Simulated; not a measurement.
**SbAs: a listed cell, distorted in several ways**

Aim: see how energy, forces, stress and gap of SbAs answer to further strains and shifts, swapped elements, distortions that keep the symmetry. Nothing is relaxed unless a step says so.

Program: an electronic-structure code. Level of theory: DFT PBEsol, scalar-relativistic, plane waves, PAW. These are calculated values, not measurements.

## 1. The starting structure

Symmetry: R3m, No. 160, trigonal system. The conventional cell has a = 4.065 Å, b = 4.065 Å, c = 11.150 Å, α = 90.00°, β = 90.00°, γ = 120.00°. Sb (site symmetry 3m) has 3 As at 2.73 Å as nearest neighbours. As (site symmetry 3m) is surrounded by 3 Sb at 2.73 Å.

As a file:

```
CELL_PARAMETERS angstrom
2.03271 1.17359 3.71659
-2.03271 1.17359 3.71659
0.00000 -2.34718 3.71659
ATOMIC_POSITIONS crystal
Sb 0.22910 0.22910 0.22910
As 0.77090 0.77090 0.77090
```

The structure comes from the Materials Project (structure only).

## 2. Substitution of an element, cell strained: Sb → Bi, first probe

What differs from the listed cell: Bi takes all sites of Sb, and lengths are scaled by 1.021 as a first guess of the size; strain xx, yy, zz, yz, xz, xy = +1.9, +1.9, -1.1, +0.0, +0.0, +0.0 %; atoms moved by 0.25 Å root mean square, at most 0.25 Å.

input.yaml reads:

```yaml
crystal:
  lattice:
    - [2.1137553612, 1.2203772268, 3.7509377921]
    - [-2.1137553612, 1.2203772268, 3.7509377921]
    - [0.0, -2.4407544536, 3.7509377922]
  atoms:
    - { symbol: Bi, position: [0.2515203712, 0.2515203712, 0.2515203712] }
    - { symbol: As, position: [0.7484776288, 0.7484776288, 0.7484776288] }
basis:
  ecutwfc: 420
kpoints:
  mp_grid: { grid: [6, 6, 6] }
hamiltonian:
  xc: pbesol
scf:
  occupations: { method: gaussian, width: 0.1 }
output:
  forces: true
  stress: true
  eigenvalues: true
```

Standard output (excerpt; [...] marks lines left out):

```text
[...]
SCF converged after 7 iterations
Free energy (F): -17054.863201 eV
[...]
E sigma→0 (E₀):  -17054.860878 eV
Entropy (-TS):   -0.004645 eV (-2.323 meV/atom)
Fermi energy:    9.384880 eV
[...]
--- Forces (eV/Å), atoms counted from 1 ---
  atom   1  Bi    -0.00000000     0.00000000     0.21458273
  atom   2  As     0.00000000    -0.00000000    -0.21457884
[...]
--- Stress (GPa, compression-positive) ---
       -4.432806       0.000000       0.000000
       -0.000000      -4.432806      -0.000000
       -0.000000      -0.000000      -8.240185
  P = ⅓ Tr σ = -5.7019 GPa (-57.019 kbar)
--- Band table (eV; the first three rows and the last of 32) ---
  k-point 0: bands = ["-25.9291", "-25.9264", "-25.9264", "-25.9086", "-25.9086", "-13.5434", "-13.5434", "-13.5422", "-13.5353", "-13.5353", "-3.8184", "2.5221", "7.3827", "8.2995", "8.2995", "12.7737", "12.7737", "13.0986", "14.6067"]
[...]
```

Run time: 2.3 s. Hardware: 1 thread of an x86-64 CPU, shared host; peak memory 0.41 GiB.

## 3. One element swapped, cell strained: Sb → Bi

Edit input.yaml of step 2 so:

```diff
@@ -11,3 +11,3 @@
 kpoints:
-  mp_grid: { grid: [6, 6, 6] }
+  mp_grid: { grid: [12, 12, 12] }
 hamiltonian:
```

Standard output (excerpt; [...] marks lines left out):

```text
Warning: RAYON_NUM_THREADS=1 ignored (pool sized by the plan → 1); use --threads N
[...]
Pseudopotentials: kind: paw
Pseudopotential: Bi, paw, valence charge 15, recommended cutoff 420 eV (normal), Bi.paw
Pseudopotential: As, paw, valence charge 15, recommended cutoff 420 eV (normal), As.paw
Functional definition: PBEsol
[...]
Crystal: 2 atoms, lattice volume = 58.055 Å³
Basis set: ecut = 420 eV, 1153 PW (Γ), exchange–correlation on 60×60×60 points (8 copies of the dense FFT grid, shifted against one another)
Bands: 19, of which v1, the nominal top of the filled ones, is band 15 counted from 1 (14 counted from 0)
Symmetry: 6 space group operations
Space group: R3m (ITA 160), of the structure as read, at distance tolerance 3.9e-5 Å
k-points: 189 of 1728 (time reversal used)
[...]
SCF iter   1: F=—  HF=-17054.869970 eV  |F-HF|=—  |Δ(HF+E_count)|=         —  Δρ=1.41e-3  dr2=1.82e-3  ethr=1.77e-3  ⟨swp⟩=5.8  Hψ=16810  notcnv=0
[...]
SCF iter   7: F=-17054.868173 eV  HF=-17054.868173 eV  |F-HF|=4.55e-9  |Δ(HF+E_count)|=   2.01e-9  Δρ=4.36e-6  dr2=8.65e-9  ethr=3.33e-10  ⟨swp⟩=5.6  Hψ=15649  notcnv=0
[...]
SCF converged after 7 iterations
Free energy (F): -17054.868173 eV
[...]
E sigma→0 (E₀):  -17054.866240 eV
Entropy (-TS):   -0.003867 eV (-1.934 meV/atom)
Fermi energy:    9.329864 eV
[...]
--- Forces (eV/Å), atoms counted from 1 ---
  atom   1  Bi     0.00000000     0.00000000     0.17170780
  atom   2  As     0.00000000    -0.00000000    -0.17170343
[...]
--- Stress (GPa, compression-positive) ---
       -4.525902       0.000000       0.000000
       -0.000000      -4.525902      -0.000000
        0.000000      -0.000000      -8.257761
  P = ⅓ Tr σ = -5.7699 GPa (-57.699 kbar)
--- Band table (eV; the first three rows and the last of 189) ---
  k-point 0: bands = ["-25.9662", "-25.9635", "-25.9635", "-25.9459", "-25.9459", "-13.5239", "-13.5239", "-13.5235", "-13.5165", "-13.5165", "-3.8201", "2.5144", "7.3763", "8.2915", "8.2915", "12.7746", "12.7746", "13.0970", "14.6061"]
[...]
```

Run time: 11 s. Hardware: 1 thread of an x86-64 CPU, shared host; peak memory 0.57 GiB.

## 4. Substitution of an element, cell strained: As → P, first probe

What differs from the listed cell: P takes all sites of As, and lengths are scaled by 0.972 as a first guess of the size; strain xx, yy, zz, yz, xz, xy = +3.2, +3.2, +4.7, +0.0, +0.0, +0.0 %; atoms moved by 0.10 Å root mean square, at most 0.10 Å.

input.yaml reads:

```yaml
crystal:
  lattice:
    - [2.0388433695, 1.1771267682, 3.7819940863]
    - [-2.0388433695, 1.1771267682, 3.7819940863]
    - [0.0, -2.3542535364, 3.7819940863]
  atoms:
    - { symbol: Sb, position: [0.2201296255, 0.2201296255, 0.2201296255] }
    - { symbol: P, position: [0.7798683745, 0.7798683745, 0.7798683745] }
basis:
  ecutwfc: 420
kpoints:
  mp_grid: { grid: [6, 6, 6] }
hamiltonian:
  xc: pbesol
scf:
  occupations: { method: gaussian, width: 0.1 }
output:
  forces: true
  stress: true
  eigenvalues: true
```

Standard output (excerpt; [...] marks lines left out):

```text
[...]
SCF converged after 6 iterations
Free energy (F): -7147.816094 eV
[...]
E sigma→0 (E₀):  -7147.815212 eV
Entropy (-TS):   -0.001764 eV (-0.882 meV/atom)
Fermi energy:    7.473281 eV
[...]
--- Forces (eV/Å), atoms counted from 1 ---
  atom   1  Sb     0.00000000     0.00000000     0.52506635
  atom   2  P     -0.00000000     0.00000000    -0.52508113
[...]
--- Stress (GPa, compression-positive) ---
       -5.820321      -0.000000      -0.000000
       -0.000000      -5.820321      -0.000000
       -0.000000       0.000000      -3.654807
  P = ⅓ Tr σ = -5.0985 GPa (-50.985 kbar)
--- Band table (eV; the first three rows and the last of 32) ---
  k-point 0: bands = ["-21.7233", "-21.7233", "-21.6830", "-21.6830", "-21.6740", "-5.4528", "2.4863", "5.5253", "5.5253", "5.8825", "8.6149", "10.0914", "10.0914", "13.8499"]
[...]
```

Run time: 1.8 s. Hardware: 1 thread of an x86-64 CPU, shared host; peak memory 0.38 GiB.

## 5. Substitution of an element, cell strained: As → P

Edit input.yaml of step 4 so:

```diff
@@ -11,3 +11,3 @@
 kpoints:
-  mp_grid: { grid: [6, 6, 6] }
+  mp_grid: { grid: [12, 12, 12] }
 hamiltonian:
```

Standard output (excerpt; [...] marks lines left out):

```text
Warning: RAYON_NUM_THREADS=1 ignored (pool sized by the plan → 1); use --threads N
[...]
[... 1 set-up line as earlier in the session ...]
Pseudopotential: Sb, paw, valence charge 15, recommended cutoff 420 eV (normal), Sb.paw
Pseudopotential: P, paw, valence charge 5, recommended cutoff 420 eV (normal), P.paw
[... 1 set-up line as earlier in the session ...]
[...]
Crystal: 2 atoms, lattice volume = 54.460 Å³
Basis set: ecut = 420 eV, 1045 PW (Γ), exchange–correlation on 60×60×60 points (8 copies of the dense FFT grid, shifted against one another)
Bands: 14, of which v1, the nominal top of the filled ones, is band 10 counted from 1 (9 counted from 0)
[... 1 set-up line as earlier in the session ...]
Space group: R3m (ITA 160), of the structure as read, at distance tolerance 3.8e-5 Å
k-points: 189 of 1728 (time reversal used)
[...]
SCF iter   1: F=—  HF=-7147.789320 eV  |F-HF|=—  |Δ(HF+E_count)|=         —  Δρ=4.41e-3  dr2=2.05e-2  ethr=1.77e-3  ⟨swp⟩=6.1  Hψ=16285  notcnv=0
[...]
SCF iter   6: F=-7147.783182 eV  HF=-7147.783182 eV  |F-HF|=2.45e-8  |Δ(HF+E_count)|=   4.90e-7  Δρ=1.16e-5  dr2=9.53e-8  ethr=5.00e-10  ⟨swp⟩=5.8  Hψ=15379  notcnv=0
[...]
SCF converged after 6 iterations
Free energy (F): -7147.783182 eV
[...]
E sigma→0 (E₀):  -7147.782520 eV
Entropy (-TS):   -0.001324 eV (-0.662 meV/atom)
Fermi energy:    7.603598 eV
[...]
--- Forces (eV/Å), atoms counted from 1 ---
  atom   1  Sb     0.00000000    -0.00000000     0.53804479
  atom   2  P     -0.00000000     0.00000000    -0.53802484
[...]
--- Stress (GPa, compression-positive) ---
       -5.630605      -0.000000      -0.000000
       -0.000000      -5.630605       0.000000
       -0.000000      -0.000000      -3.193817
  P = ⅓ Tr σ = -4.8183 GPa (-48.183 kbar)
--- Band table (eV; the first three rows and the last of 189) ---
  k-point 0: bands = ["-21.7243", "-21.7243", "-21.6822", "-21.6822", "-21.6727", "-5.4454", "2.4994", "5.5343", "5.5343", "5.8972", "8.6180", "10.0928", "10.0928", "13.8569"]
[...]
```

It took 8.5 s on 1 thread of an x86-64 CPU, shared host; peak memory 0.52 GiB.

## 6. A change within a subgroup

The change: strain xx, yy, zz, yz, xz, xy = +4.2, +1.1, +1.4, -1.2, +0.0, +0.0 %; atoms moved by 0.06 Å root mean square, at most 0.06 Å.

input.yaml reads:

```yaml
crystal:
  lattice:
    - [2.1189825092, 1.1428256005, 3.7557837061]
    - [-2.1189825092, 1.1428256005, 3.7557837061]
    - [0.0, -2.4154346739, 3.7967654007]
  atoms:
    - { symbol: Sb, position: [0.2336686356, 0.2336686356, 0.2117017858] }
    - { symbol: As, position: [0.7663293644, 0.7663293644, 0.7882962142] }
basis:
  ecutwfc: 420
kpoints:
  mp_grid: { grid: [12, 12, 12] }
hamiltonian:
  xc: pbesol
scf:
  occupations: { method: gaussian, width: 0.1 }
output:
  forces: true
  stress: true
  eigenvalues: true
```

Standard output (excerpt; [...] marks lines left out):

```text
Warning: RAYON_NUM_THREADS=1 ignored (pool sized by the plan → 1); use --threads N
[...]
[... 4 set-up lines as earlier in the session ...]
[...]
Crystal: 2 atoms, lattice volume = 56.835 Å³
Basis set: ecut = 420 eV, 1119 PW (Γ), exchange–correlation on 60×60×64 points (8 copies of the dense FFT grid, shifted against one another)
Bands: 19, of which v1, the nominal top of the filled ones, is band 15 counted from 1 (14 counted from 0)
Symmetry: 2 space group operations
Space group: Cm (ITA 8), of the structure as read, at distance tolerance 3.8e-5 Å
k-points: 476 of 1728 (time reversal used)
[...]
SCF iter   1: F=—  HF=-11221.012877 eV  |F-HF|=—  |Δ(HF+E_count)|=         —  Δρ=2.88e-3  dr2=7.25e-3  ethr=1.77e-3  ⟨swp⟩=5.6  Hψ=44514  notcnv=0
[...]
SCF iter   7: F=-11221.009801 eV  HF=-11221.009801 eV  |F-HF|=1.53e-8  |Δ(HF+E_count)|=   3.19e-7  Δρ=9.49e-6  dr2=6.08e-8  ethr=3.33e-10  ⟨swp⟩=6.0  Hψ=44235  notcnv=0
[...]
SCF converged after 7 iterations
Free energy (F): -11221.009801 eV
[...]
E sigma→0 (E₀):  -11221.009216 eV
Entropy (-TS):   -0.001171 eV (-0.585 meV/atom)
Fermi energy:    8.750822 eV
[...]
--- Forces (eV/Å), atoms counted from 1 ---
  atom   1  Sb     0.00000000    -0.14625137     0.12849805
  atom   2  As     0.00000000     0.14624442    -0.12847725
[...]
--- Stress (GPa, compression-positive) ---
       -5.436073       0.000000       0.000000
        0.000000      -3.728926       0.046352
        0.000000       0.046352      -3.106539
  P = ⅓ Tr σ = -4.0905 GPa (-40.905 kbar)
--- Band table (eV; the first three rows and the last of 476) ---
  k-point 0: bands = ["-27.1048", "-27.1037", "-27.0913", "-27.0826", "-27.0787", "-20.4795", "-20.4775", "-20.4508", "-20.4446", "-20.4394", "-4.3720", "3.0320", "6.8507", "6.8516", "7.1732", "10.3418", "11.3631", "11.4907", "14.5414"]
[...]
```

It took 29 s on 1 thread of an x86-64 CPU, shared host; peak memory 0.81 GiB.

Sizes of the forces (eV/Å): Sb1 0.19, As2 0.19.

## 7. A change within a subgroup

The change: strain xx, yy, zz, yz, xz, xy = -4.7, +0.5, +2.1, +0.6, +0.0, +0.0 %; atoms moved by 0.25 Å root mean square, at most 0.25 Å.

input.yaml reads:

```yaml
crystal:
  lattice:
    - [1.9370545953, 1.2031521909, 3.800735577]
    - [-1.9370545953, 1.2031521909, 3.800735577]
    - [0.0, -2.3360607495, 3.7785547629]
  atoms:
    - { symbol: Sb, position: [0.192127445, 0.192127445, 0.2983827837] }
    - { symbol: As, position: [0.807870555, 0.807870555, 0.7016152163] }
basis:
  ecutwfc: 420
kpoints:
  mp_grid: { grid: [12, 12, 12] }
hamiltonian:
  xc: pbesol
scf:
  occupations: { method: gaussian, width: 0.1 }
output:
  forces: true
  stress: true
  eigenvalues: true
```

Standard output (excerpt; [...] marks lines left out):

```text
Warning: RAYON_NUM_THREADS=1 ignored (pool sized by the plan → 1); use --threads N
[...]
[... 4 set-up lines as earlier in the session ...]
[...]
Crystal: 2 atoms, lattice volume = 52.010 Å³
Basis set: ecut = 420 eV, 1023 PW (Γ), exchange–correlation on 60×60×60 points (8 copies of the dense FFT grid, shifted against one another)
Bands: 19, of which v1, the nominal top of the filled ones, is band 15 counted from 1 (14 counted from 0)
[... 1 set-up line as earlier in the session ...]
Space group: Cm (ITA 8), of the structure as read, at distance tolerance 3.7e-5 Å
k-points: 476 of 1728 (time reversal used)
[...]
SCF iter   1: F=—  HF=-11220.484266 eV  |F-HF|=—  |Δ(HF+E_count)|=         —  Δρ=3.24e-3  dr2=5.35e-3  ethr=1.77e-3  ⟨swp⟩=5.8  Hψ=45720  notcnv=0
[...]
SCF iter   7: F=-11220.481682 eV  HF=-11220.481682 eV  |F-HF|=1.78e-9  |Δ(HF+E_count)|=   2.86e-8  Δρ=1.05e-5  dr2=7.51e-8  ethr=3.33e-10  ⟨swp⟩=3.2  Hψ=37176  notcnv=0
[...]
SCF converged after 7 iterations
Free energy (F): -11220.481682 eV
[...]
E sigma→0 (E₀):  -11220.480683 eV
Entropy (-TS):   -0.001998 eV (-0.999 meV/atom)
Fermi energy:    10.096335 eV
[...]
--- Forces (eV/Å), atoms counted from 1 ---
  atom   1  Sb     0.00000000     3.09574421     2.05136871
  atom   2  As    -0.00000000    -3.09576002    -2.05137988
[...]
--- Stress (GPa, compression-positive) ---
        1.593421       0.000000       0.000000
        0.000000      13.345838      11.820353
        0.000000      11.820351       4.275563
  P = ⅓ Tr σ = 6.4049 GPa (64.049 kbar)
--- Band table (eV; the first three rows and the last of 476) ---
  k-point 0: bands = ["-25.9237", "-25.8985", "-25.8818", "-25.8745", "-25.8730", "-19.3511", "-19.3056", "-19.3042", "-19.2920", "-19.2821", "-3.9886", "4.6958", "6.9648", "8.0701", "9.4304", "11.1818", "11.6500", "14.1093", "15.7577"]
[...]
```

Wall time 26 s (1 thread of an x86-64 CPU, shared host); peak memory 0.75 GiB.

## 8. A distortion that keeps the symmetry

Against the listed cell: strain xx, yy, zz, yz, xz, xy = +1.2, +1.2, +10.2, +0.0, +0.0, +0.0 %; atoms moved by 0.03 Å root mean square, at most 0.03 Å.

input.yaml reads:

```yaml
crystal:
  lattice:
    - [2.0573912713, 1.1878354044, 4.0962072418]
    - [-2.0573912713, 1.1878354044, 4.0962072418]
    - [0.0, -2.3756708087, 4.0962072418]
  atoms:
    - { symbol: Sb, position: [0.2317890453, 0.2317890453, 0.2317890453] }
    - { symbol: As, position: [0.7682089547, 0.7682089547, 0.7682089547] }
basis:
  ecutwfc: 420
kpoints:
  mp_grid: { grid: [12, 12, 12] }
hamiltonian:
  xc: pbesol
scf:
  occupations: { method: gaussian, width: 0.1 }
output:
  forces: true
  stress: true
  eigenvalues: true
```

Standard output (excerpt; [...] marks lines left out):

```text
Warning: RAYON_NUM_THREADS=1 ignored (pool sized by the plan → 1); use --threads N
[...]
[... 4 set-up lines as earlier in the session ...]
[...]
Crystal: 2 atoms, lattice volume = 60.063 Å³
Basis set: ecut = 420 eV, 1159 PW (Γ), exchange–correlation on 64×64×64 points (8 copies of the dense FFT grid, shifted against one another)
Bands: 19, of which v1, the nominal top of the filled ones, is band 15 counted from 1 (14 counted from 0)
[... 2 set-up lines as earlier in the session ...]
k-points: 189 of 1728 (time reversal used)
[...]
SCF iter   1: F=—  HF=-11220.828657 eV  |F-HF|=—  |Δ(HF+E_count)|=         —  Δρ=2.44e-3  dr2=5.32e-3  ethr=1.77e-3  ⟨swp⟩=5.7  Hψ=17631  notcnv=0
[...]
SCF iter   7: F=-11220.826183 eV  HF=-11220.826183 eV  |F-HF|=3.49e-8  |Δ(HF+E_count)|=   8.39e-9  Δρ=6.33e-6  dr2=3.14e-8  ethr=3.33e-10  ⟨swp⟩=5.3  Hψ=14582  notcnv=0
[...]
SCF converged after 7 iterations
Free energy (F): -11220.826183 eV
[...]
E sigma→0 (E₀):  -11220.824933 eV
Entropy (-TS):   -0.002501 eV (-1.251 meV/atom)
Fermi energy:    7.959691 eV
[...]
--- Forces (eV/Å), atoms counted from 1 ---
  atom   1  Sb     0.00000000    -0.00000000    -1.11937531
  atom   2  As     0.00000000     0.00000000     1.11937769
[...]
--- Stress (GPa, compression-positive) ---
       -6.490307       0.000000       0.000000
       -0.000000      -6.490307      -0.000000
       -0.000000      -0.000000      -9.270961
  P = ⅓ Tr σ = -7.4172 GPa (-74.172 kbar)
--- Band table (eV; the first three rows and the last of 189) ---
  k-point 0: bands = ["-27.8005", "-27.8005", "-27.7995", "-27.7963", "-27.7963", "-21.1927", "-21.1927", "-21.1711", "-21.1711", "-21.1684", "-4.6286", "1.6954", "5.4911", "6.8759", "6.8759", "10.1516", "10.6561", "10.6561", "13.9414"]
[...]
```

Run time: 12 s. Hardware: 1 thread of an x86-64 CPU, shared host; peak memory 0.57 GiB.

## 9. A change within the space group

What differs from the listed cell: strain xx, yy, zz, yz, xz, xy = +3.4, +3.4, +0.4, +0.0, +0.0, +0.0 %; atoms moved by 0.06 Å root mean square, at most 0.06 Å.

input.yaml reads:

```yaml
crystal:
  lattice:
    - [2.1013792049, 1.2132318497, 3.7306430264]
    - [-2.1013792049, 1.2132318497, 3.7306430264]
    - [0.0, -2.4264636993, 3.7306430265]
  atoms:
    - { symbol: Sb, position: [0.2344796807, 0.2344796807, 0.2344796807] }
    - { symbol: As, position: [0.7655183193, 0.7655183193, 0.7655183193] }
basis:
  ecutwfc: 420
kpoints:
  mp_grid: { grid: [12, 12, 12] }
hamiltonian:
  xc: pbesol
scf:
  occupations: { method: gaussian, width: 0.1 }
output:
  forces: true
  stress: true
  eigenvalues: true
```

Standard output (excerpt; [...] marks lines left out):

```text
Warning: RAYON_NUM_THREADS=1 ignored (pool sized by the plan → 1); use --threads N
[...]
[... 4 set-up lines as earlier in the session ...]
[...]
Crystal: 2 atoms, lattice volume = 57.067 Å³
Basis set: ecut = 420 eV, 1117 PW (Γ), exchange–correlation on 60×60×60 points (8 copies of the dense FFT grid, shifted against one another)
Bands: 19, of which v1, the nominal top of the filled ones, is band 15 counted from 1 (14 counted from 0)
[... 2 set-up lines as earlier in the session ...]
k-points: 189 of 1728 (time reversal used)
[...]
SCF iter   1: F=—  HF=-11220.953818 eV  |F-HF|=—  |Δ(HF+E_count)|=         —  Δρ=3.01e-3  dr2=8.49e-3  ethr=1.77e-3  ⟨swp⟩=5.7  Hψ=17603  notcnv=0
[...]
SCF iter   7: F=-11220.950345 eV  HF=-11220.950345 eV  |F-HF|=7.53e-9  |Δ(HF+E_count)|=   1.95e-7  Δρ=8.51e-6  dr2=4.51e-8  ethr=3.33e-10  ⟨swp⟩=5.9  Hψ=16990  notcnv=0
[...]
SCF converged after 7 iterations
Free energy (F): -11220.950345 eV
[...]
E sigma→0 (E₀):  -11220.949855 eV
Entropy (-TS):   -0.000980 eV (-0.490 meV/atom)
Fermi energy:    8.580747 eV
[...]
--- Forces (eV/Å), atoms counted from 1 ---
  atom   1  Sb     0.00000000    -0.00000000    -0.70724966
  atom   2  As     0.00000000     0.00000000     0.70727316
[...]
--- Stress (GPa, compression-positive) ---
       -6.863168       0.000000       0.000000
       -0.000000      -6.863168      -0.000000
        0.000000      -0.000000      -7.089477
  P = ⅓ Tr σ = -6.9386 GPa (-69.386 kbar)
--- Band table (eV; the first three rows and the last of 189) ---
  k-point 0: bands = ["-27.1633", "-27.1633", "-27.1586", "-27.1586", "-27.1559", "-20.5698", "-20.5698", "-20.5509", "-20.5509", "-20.5470", "-4.2070", "2.7917", "6.6455", "7.1064", "7.1064", "11.0245", "11.5011", "11.5011", "14.4000"]
[...]
```

Wall time 11 s (1 thread of an x86-64 CPU, shared host); peak memory 0.55 GiB.

## 10. All points side by side

| step | case | energy (meV/atom) | pressure (GPa) | largest force (eV/Å) | gap on the mesh (eV) |
| --- | --- | --- | --- | --- | --- |
|  | listed cell, run earlier | 0 | -1.7 | 0.11 | 0.00 |
| 3 | one element swapped, cell strained: Sb → Bi | n/a | -5.8 | 0.17 | 0.00 |
| 5 | substitution of an element, cell strained: As → P | n/a | -4.8 | 0.54 | 0.00 |
| 6 | a change within a subgroup | +44.7 | -4.1 | 0.19 | 0.00 |
| 7 | a change within a subgroup | +309.0 | 6.4 | 3.71 | 0.00 |
| 8 | a distortion that keeps the symmetry | +136.9 | -7.4 | 1.12 | 0.00 |
| 9 | a change within the space group | +74.4 | -6.9 | 0.71 | 0.00 |

Energies are counted from the listed cell, with the smearing taken to zero. Other atoms or functionals have another zero of energy (n/a). A gap of 0.00 means none on the mesh at this level.

In words: The listed cell carries -1.7 GPa and forces up to 0.11 eV/Å at this level, so it is not this functional's equilibrium. No comparable point lies below the listed cell. The costliest is step 7, at 309 meV/atom. Among the distorted cells of the listed formula and level the largest force, 3.71 eV/Å, comes in step 7, shared by 2 atoms. The pressure is 6.4 GPa in the smallest cell and -7.4 GPa in the largest; between them shape and moved atoms count too. The distorted cells of the listed formula and level show no gap on the mesh. The runs treat Bi, Sb without spin-orbit coupling.
